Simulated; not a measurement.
**C2H5AlO: a spread of methods and bases**

How do the results and run time of C2H5AlO respond when the settings are drawn wide?

Program: an electronic-structure code, Gaussian basis. Level of theory: the settings change from run to run. These are calculated values, not measurements.

## 1. The relaxed structure

An earlier PBE0-D4 in a triple-zeta def2 set relaxation fixed the geometry.

9 atoms, charge 0, spin multiplicity 1.

Atoms are counted from 1 here; the program's logs count them from 0.

Bond lengths: C1–C2 1.501 Å, C1–H5 1.097 Å, C1–H6 1.093 Å, C1–H7 1.094 Å, C2–O3 1.486 Å, C2–Al4 1.893 Å, C2–H8 1.093 Å, O3–Al4 1.707 Å, Al4–H9 1.571 Å. Angles: C2–C1–H5 110.4°, C2–C1–H6 112.5°, C2–C1–H7 110.2°, H5–C1–H6 107.6°, H5–C1–H7 108.0°, H6–C1–H7 108.0°, C1–C2–O3 113.7°, C1–C2–Al4 127.3°, C1–C2–H8 111.5°, O3–C2–Al4 59.2°, O3–C2–H8 110.4°, Al4–C2–H8 119.7°, C2–O3–Al4 72.4°, C2–Al4–O3 48.4°, C2–Al4–H9 173.6°, O3–Al4–H9 137.8°.

## 2. rPW86-PBE/def2-SVP

This run has D3(BJ) dispersion, relativity set to scalar, high accuracy.

in.yaml

```yaml
crystal:
  periodic: [false, false, false]
  atoms:
    - {symbol: C, position_ang: [0.149816, 0.638437, -1.058337]}
    - {symbol: C, position_ang: [0.082815, -0.530545, -0.119834]}
    - {symbol: O, position_ang: [0.998161, -0.413506, 1.044979]}
    - {symbol: Al, position_ang: [-0.593602, -0.544989, 1.648643]}
    - {symbol: H, position_ang: [1.142217, 0.700559, -1.521070]}
    - {symbol: H, position_ang: [-0.040888, 1.589939, -0.556124]}
    - {symbol: H, position_ang: [-0.588127, 0.523967, -1.857183]}
    - {symbol: H, position_ang: [0.251850, -1.475049, -0.642912]}
    - {symbol: H, position_ang: [-1.313743, -0.535215, 3.044838]}
basis:
  gaussian: {orbitals: def2-SVP}
hamiltonian: {xc: {name: rPW86-PBE}, dispersion: d3bj, pseudopotentials: {relativity: scalar}}
accuracy: high
output: {forces: true}
```

Command:

```console
$ dft run in.yaml --threads 2 --pin off --events-out ev --progress --plain --max-ram 4352MiB
```

What it wrote (excerpt; [...] marks lines left out):

```text
Functional definition: rPW86-PBE
  name "rPW86-PBE"
  cite "Murray, Lee & Langreth, J. Chem. Theory Comput. 5, 2754 (2009) doi:10.1021/ct900365q"
  cite "Perdew, Burke & Ernzerhof, Phys. Rev. Lett. 77, 3865 (1996) doi:10.1103/PhysRevLett.77.3865"
  parent pbe
[...]
1984 factors; integrals over basis functions are off by at most 3.9e-9 eV
[...]
mean field -10822.02190616 eV, -397.7019696215 hartree, gradient 1.2e-8 eV, S^2 0.000000; 0 other end points of the search recorded, 0 dependent functions left out
[...]
reference -10822.02191958 eV, -397.7019701146 hartree; 19, 19 occupied and 66, 66 virtual orbitals, 1984 factors
Total energy: -10822.16984624 eV, -397.7074063189 hartree
Relativity: scalar
Atom 0 at     0.149816     0.638437    -1.058337 Å, force    -0.083179    -0.075674     0.054686 eV/Å
Atom 1 at     0.082815    -0.530545    -0.119834 Å, force    -0.111896     0.079240    -0.356787 eV/Å
Atom 2 at     0.998161    -0.413506     1.044979 Å, force     1.176818     0.098992     0.172917 eV/Å
Atom 3 at    -0.593602    -0.544989     1.648643 Å, force    -1.048782    -0.088326     0.695982 eV/Å
Atom 4 at     1.142217     0.700559    -1.521070 Å, force     0.441364     0.041060    -0.214248 eV/Å
Atom 5 at    -0.040888     1.589939    -0.556124 Å, force    -0.083317     0.430752     0.204992 eV/Å
Atom 6 at    -0.588127     0.523967    -1.857183 Å, force    -0.312333    -0.028826    -0.379486 eV/Å
Atom 7 at     0.251850    -1.475049    -0.642912 Å, force     0.033694    -0.467655    -0.283771 eV/Å
Atom 8 at    -1.313743    -0.535215     3.044838 Å, force    -0.012370     0.010438     0.105715 eV/Å
Dipole moment:    -0.380792    -0.021514     0.062389 e Å
```

It took 8.5 s on 2 threads of Arm Neoverse V2, shared host; peak memory 0.35 GiB.

Largest force 1.262 eV/Å, dipole 1.86 D.

## 3. wB97X-V/aug-cc-pVTZ

Options: the search for lower states set to light.

in.yaml: that of step 2 with these lines changed.

```diff
@@ -13,5 +13,5 @@
 basis:
-  gaussian: {orbitals: def2-SVP}
-hamiltonian: {xc: {name: rPW86-PBE}, dispersion: d3bj, pseudopotentials: {relativity: scalar}}
-accuracy: high
+  gaussian: {orbitals: aug-cc-pVTZ}
+hamiltonian: {xc: {name: wB97X-V}}
+scf: {lower_state_search: light}
 output: {forces: true}
```

Launched as before.

What it wrote (excerpt; [...] marks lines left out):

```text
Functional definition: wB97X-V
  name "wB97X-V"
  cite "Mardirossian & Head-Gordon, Phys. Chem. Chem. Phys. 16, 9904 (2014) doi:10.1039/C3CP54374A"
  cite "Becke, J. Chem. Phys. 107, 8554 (1997) doi:10.1063/1.475007"
  cite "Vydrov & Van Voorhis, J. Chem. Phys. 133, 244103 (2010) doi:10.1063/1.3521275"
[...]
      + integral(e_c_pw_opposite_spin*poly(b97_u_opposite, cos0, cos1)) + vv10(b, c)
1285 factors; their error is unknown
500 factors; integrals over basis functions are off by at most 2.8e-5 eV
[...]
mean field -10797.96542267 eV, -396.8179101594 hartree, gradient 4.0e-5 eV, S^2 0.000000; 0 other end points of the search recorded, 0 dependent functions left out
[...]
reference -10797.96541983 eV, -396.8179100549 hartree; 19, 19 occupied and 284, 284 virtual orbitals, 1285 factors
Total energy: -10797.96541983 eV, -396.8179100549 hartree
Atom 0 at     0.149816     0.638437    -1.058337 Å, force     0.069605     0.178442    -0.181693 eV/Å
Atom 1 at     0.082815    -0.530545    -0.119834 Å, force    -0.262944    -0.237731     0.033412 eV/Å
Atom 2 at     0.998161    -0.413506     1.044979 Å, force     0.365837     0.032904     0.047724 eV/Å
Atom 3 at    -0.593602    -0.544989     1.648643 Å, force    -0.186937     0.002457     0.163833 eV/Å
Atom 4 at     1.142217     0.700559    -1.521070 Å, force     0.001791     0.000695     0.003394 eV/Å
Atom 5 at    -0.040888     1.589939    -0.556124 Å, force    -0.006982     0.019364     0.020866 eV/Å
Atom 6 at    -0.588127     0.523967    -1.857183 Å, force    -0.017957    -0.003491    -0.009287 eV/Å
Atom 7 at     0.251850    -1.475049    -0.642912 Å, force     0.040958     0.016515    -0.004702 eV/Å
Atom 8 at    -1.313743    -0.535215     3.044838 Å, force    -0.003372    -0.009155    -0.073547 eV/Å
Dipole moment:    -0.521579    -0.051422     0.121113 e Å
```

It took 20 s on 2 threads of Arm Neoverse V2, shared host; peak memory 1.3 GiB.

Largest force 0.370 eV/Å, dipole 2.58 D.

## 4. PBE-QIDH/def2-mTZVPP

This run has the search for lower states set to light.

in.yaml: that of step 3 with these lines changed.

```diff
@@ -13,4 +13,4 @@
 basis:
-  gaussian: {orbitals: aug-cc-pVTZ}
-hamiltonian: {xc: {name: wB97X-V}}
+  gaussian: {orbitals: def2-mTZVPP}
+hamiltonian: {xc: {name: PBE-QIDH}}
 scf: {lower_state_search: light}
```

Same command.

What it wrote (excerpt; [...] marks lines left out):

```text
Functional definition: PBE-QIDH
  name "PBE-QIDH"
  cite "Brémond, Sancho-García, Pérez-Jiménez & Adamo, J. Chem. Phys. 141, 031101 (2014) doi:10.1063/1.4890314"
  cite "Perdew, Burke & Ernzerhof, Phys. Rev. Lett. 77, 3865 (1996) doi:10.1103/PhysRevLett.77.3865"
[...]
1001 factors; integrals over basis functions are off by at most 1.2e-3 eV
[...]
mean field -10782.27138955 eV, -396.2411650797 hartree, gradient 6.9e-6 eV, S^2 0.000000; 0 other end points of the search recorded, 0 dependent functions left out
8 core orbitals not correlated: weight in the atoms' cores, before any rotation towards them, 1.000 or more for the frozen orbitals, at most 0.000 for the correlated occupied ones
reference -10782.27140279 eV, -396.2411655664 hartree; 11, 11 occupied and 90, 90 virtual orbitals, 1001 factors
second order -17.56366731 eV of doubles, -0.00000000 eV of singles
[...]
Total energy: -10788.12595856 eV, -396.4563165226 hartree
Atom 0 at     0.149816     0.638437    -1.058337 Å, force     0.085215     0.140082    -0.093543 eV/Å
Atom 1 at     0.082815    -0.530545    -0.119834 Å, force    -0.104706    -0.136143    -0.188228 eV/Å
Atom 2 at     0.998161    -0.413506     1.044979 Å, force     0.172180     0.028311    -0.066640 eV/Å
Atom 3 at    -0.593602    -0.544989     1.648643 Å, force    -0.184667     0.006893     0.246429 eV/Å
Atom 4 at     1.142217     0.700559    -1.521070 Å, force    -0.165932    -0.025694     0.093235 eV/Å
Atom 5 at    -0.040888     1.589939    -0.556124 Å, force     0.025298    -0.161354    -0.058446 eV/Å
Atom 6 at    -0.588127     0.523967    -1.857183 Å, force     0.096567     0.002312     0.129169 eV/Å
Atom 7 at     0.251850    -1.475049    -0.642912 Å, force     0.019761     0.150871     0.091696 eV/Å
Atom 8 at    -1.313743    -0.535215     3.044838 Å, force     0.056285    -0.005279    -0.153671 eV/Å
Dipole moment:    -0.511267    -0.044604     0.100635 e Å
```

It took 5.5 s on 2 threads of Arm Neoverse V2, shared host; peak memory 0.25 GiB.

Largest force 0.308 eV/Å, dipole 2.51 D.

## 5. LC-wPBE/6-31G*

Options: atoms shaken by 0.15 Å, finite nuclei.

in.yaml

```yaml
crystal:
  periodic: [false, false, false]
  atoms:
    - {symbol: C, position_ang: [0.307030, 0.725202, -0.896294]}
    - {symbol: C, position_ang: [0.062333, -0.471284, 0.168007]}
    - {symbol: O, position_ang: [0.968927, -0.431278, 1.074733]}
    - {symbol: Al, position_ang: [-0.389979, -0.320292, 1.400632]}
    - {symbol: H, position_ang: [0.950629, 0.679993, -1.432505]}
    - {symbol: H, position_ang: [0.113385, 1.700908, -0.543138]}
    - {symbol: H, position_ang: [-0.773729, 0.612664, -1.887644]}
    - {symbol: H, position_ang: [0.354534, -1.493608, -0.596886]}
    - {symbol: H, position_ang: [-1.221969, -0.383534, 3.150197]}
basis:
  gaussian: {orbitals: "6-31G*", nuclear_model: gaussian}
hamiltonian: {xc: {name: LC-wPBE}}
output: {forces: true}
```

Same command.

What it wrote (excerpt; [...] marks lines left out):

```text
Functional definition: LC-wPBE
  name "LC-wPBE"
  cite "Vydrov & Scuseria, J. Chem. Phys. 125, 234109 (2006) doi:10.1063/1.2409292"
  cite "Heyd & Scuseria, J. Chem. Phys. 120, 7274 (2004) doi:10.1063/1.1668634"
  cite "Ernzerhof & Perdew, J. Chem. Phys. 109, 3313 (1998) doi:10.1063/1.476928"
  cite "Perdew, Burke & Ernzerhof, Phys. Rev. Lett. 77, 3865 (1996) doi:10.1103/PhysRevLett.77.3865"
  parent pbe
[...]
893 factors; their error is unknown
301 factors; integrals over basis functions are off by at most 1.9e-5 eV
[...]
mean field -10778.51060716 eV, -396.1029588763 hartree, gradient 1.3e-5 eV, S^2 0.000000; 0 other end points of the search recorded, 0 dependent functions left out
[...]
reference -10778.51060717 eV, -396.1029588766 hartree; 19, 19 occupied and 55, 55 virtual orbitals, 893 factors
Total energy: -10778.51060717 eV, -396.1029588766 hartree
Atom 0 at     0.307030     0.725202    -0.896294 Å, force   -19.826209    -1.543223     8.498276 eV/Å
Atom 1 at     0.062333    -0.471284     0.168007 Å, force    11.723293    -5.596813   -43.662142 eV/Å
Atom 2 at     0.968927    -0.431278     1.074733 Å, force    20.093791    -0.803910     1.003633 eV/Å
Atom 3 at    -0.389979    -0.320292     1.400632 Å, force   -30.131165     4.851684    42.225714 eV/Å
Atom 4 at     0.950629     0.679993    -1.432505 Å, force    15.530190    -1.383911   -11.587632 eV/Å
Atom 5 at     0.113385     1.700908    -0.543138 Å, force     0.049775     1.238874     0.836308 eV/Å
Atom 6 at    -0.773729     0.612664    -1.887644 Å, force     3.227231     0.272470     3.268401 eV/Å
Atom 7 at     0.354534    -1.493608    -0.596886 Å, force    -1.637487     2.714925     1.995681 eV/Å
Atom 8 at    -1.221969    -0.383534     3.150197 Å, force     0.970581     0.249904    -2.578239 eV/Å
Dipole moment:    -0.233760     0.150725    -0.165632 e Å
```

Run time: 1.4 s. Hardware: 2 threads of Arm Neoverse V2, shared host.

Largest force 52.100 eV/Å, dipole 1.55 D.

## 6. wPBEh/def2-SVP

Set apart from the defaults: a grid of angular degree 23.

in.yaml

```yaml
crystal:
  periodic: [false, false, false]
  atoms:
    - {symbol: C, position_ang: [0.149816, 0.638437, -1.058337]}
    - {symbol: C, position_ang: [0.082815, -0.530545, -0.119834]}
    - {symbol: O, position_ang: [0.998161, -0.413506, 1.044979]}
    - {symbol: Al, position_ang: [-0.593602, -0.544989, 1.648643]}
    - {symbol: H, position_ang: [1.142217, 0.700559, -1.521070]}
    - {symbol: H, position_ang: [-0.040888, 1.589939, -0.556124]}
    - {symbol: H, position_ang: [-0.588127, 0.523967, -1.857183]}
    - {symbol: H, position_ang: [0.251850, -1.475049, -0.642912]}
    - {symbol: H, position_ang: [-1.313743, -0.535215, 3.044838]}
basis:
  gaussian: {orbitals: def2-SVP, final_grid: {core_spheres: 8, valence_spheres: 7, degree: 23}}
hamiltonian: {xc: {name: wPBEh}}
output: {forces: true}
```

The command is unchanged.

What it wrote (excerpt; [...] marks lines left out):

```text
Functional definition: wPBEh
  name "wPBEh"
  cite "Heyd, Scuseria & Ernzerhof, J. Chem. Phys. 118, 8207 (2003) doi:10.1063/1.1564060"
  cite "Krukau, Vydrov, Izmaylov & Scuseria, J. Chem. Phys. 125, 224106 (2006) doi:10.1063/1.2404663"
  cite "Heyd & Scuseria, J. Chem. Phys. 120, 7274 (2004) doi:10.1063/1.1668634"
  cite "Ernzerhof & Perdew, J. Chem. Phys. 109, 3313 (1998) doi:10.1063/1.476928"
  cite "Perdew, Burke & Ernzerhof, Phys. Rev. Lett. 77, 3865 (1996) doi:10.1103/PhysRevLett.77.3865"
  parent pbe
[...]
836 factors; integrals over basis functions are off by at most 1.4e-3 eV
82 factors; integrals over basis functions are off by at most 4.6e-7 eV
[...]
mean field -10785.98582327 eV, -396.3776680015 hartree, gradient 1.7e-5 eV, S^2 0.000000; 0 other end points of the search recorded, 0 dependent functions left out
[...]
reference -10785.98587078 eV, -396.3776697473 hartree; 19, 19 occupied and 66, 66 virtual orbitals, 836 factors
Total energy: -10785.98587078 eV, -396.3776697473 hartree
Atom 0 at     0.149816     0.638437    -1.058337 Å, force    -0.056802    -0.176784     0.125214 eV/Å
Atom 1 at     0.082815    -0.530545    -0.119834 Å, force     0.221763     0.205381     0.142910 eV/Å
Atom 2 at     0.998161    -0.413506     1.044979 Å, force     0.256078     0.015555    -0.264625 eV/Å
Atom 3 at    -0.593602    -0.544989     1.648643 Å, force    -0.445556    -0.023515     0.370810 eV/Å
Atom 4 at     1.142217     0.700559    -1.521070 Å, force     0.248876     0.026998    -0.114484 eV/Å
Atom 5 at    -0.040888     1.589939    -0.556124 Å, force    -0.044228     0.250972     0.118869 eV/Å
Atom 6 at    -0.588127     0.523967    -1.857183 Å, force    -0.178770    -0.009361    -0.220876 eV/Å
Atom 7 at     0.251850    -1.475049    -0.642912 Å, force     0.017258    -0.286280    -0.173175 eV/Å
Atom 8 at    -1.313743    -0.535215     3.044838 Å, force    -0.018620    -0.002966     0.015357 eV/Å
Dipole moment:    -0.456627    -0.033178     0.091414 e Å
```

Wall time 1.1 s (2 threads of Arm Neoverse V2, shared host).

Largest force 0.580 eV/Å, dipole 2.24 D.

(Part 1 of 2 ends here.)
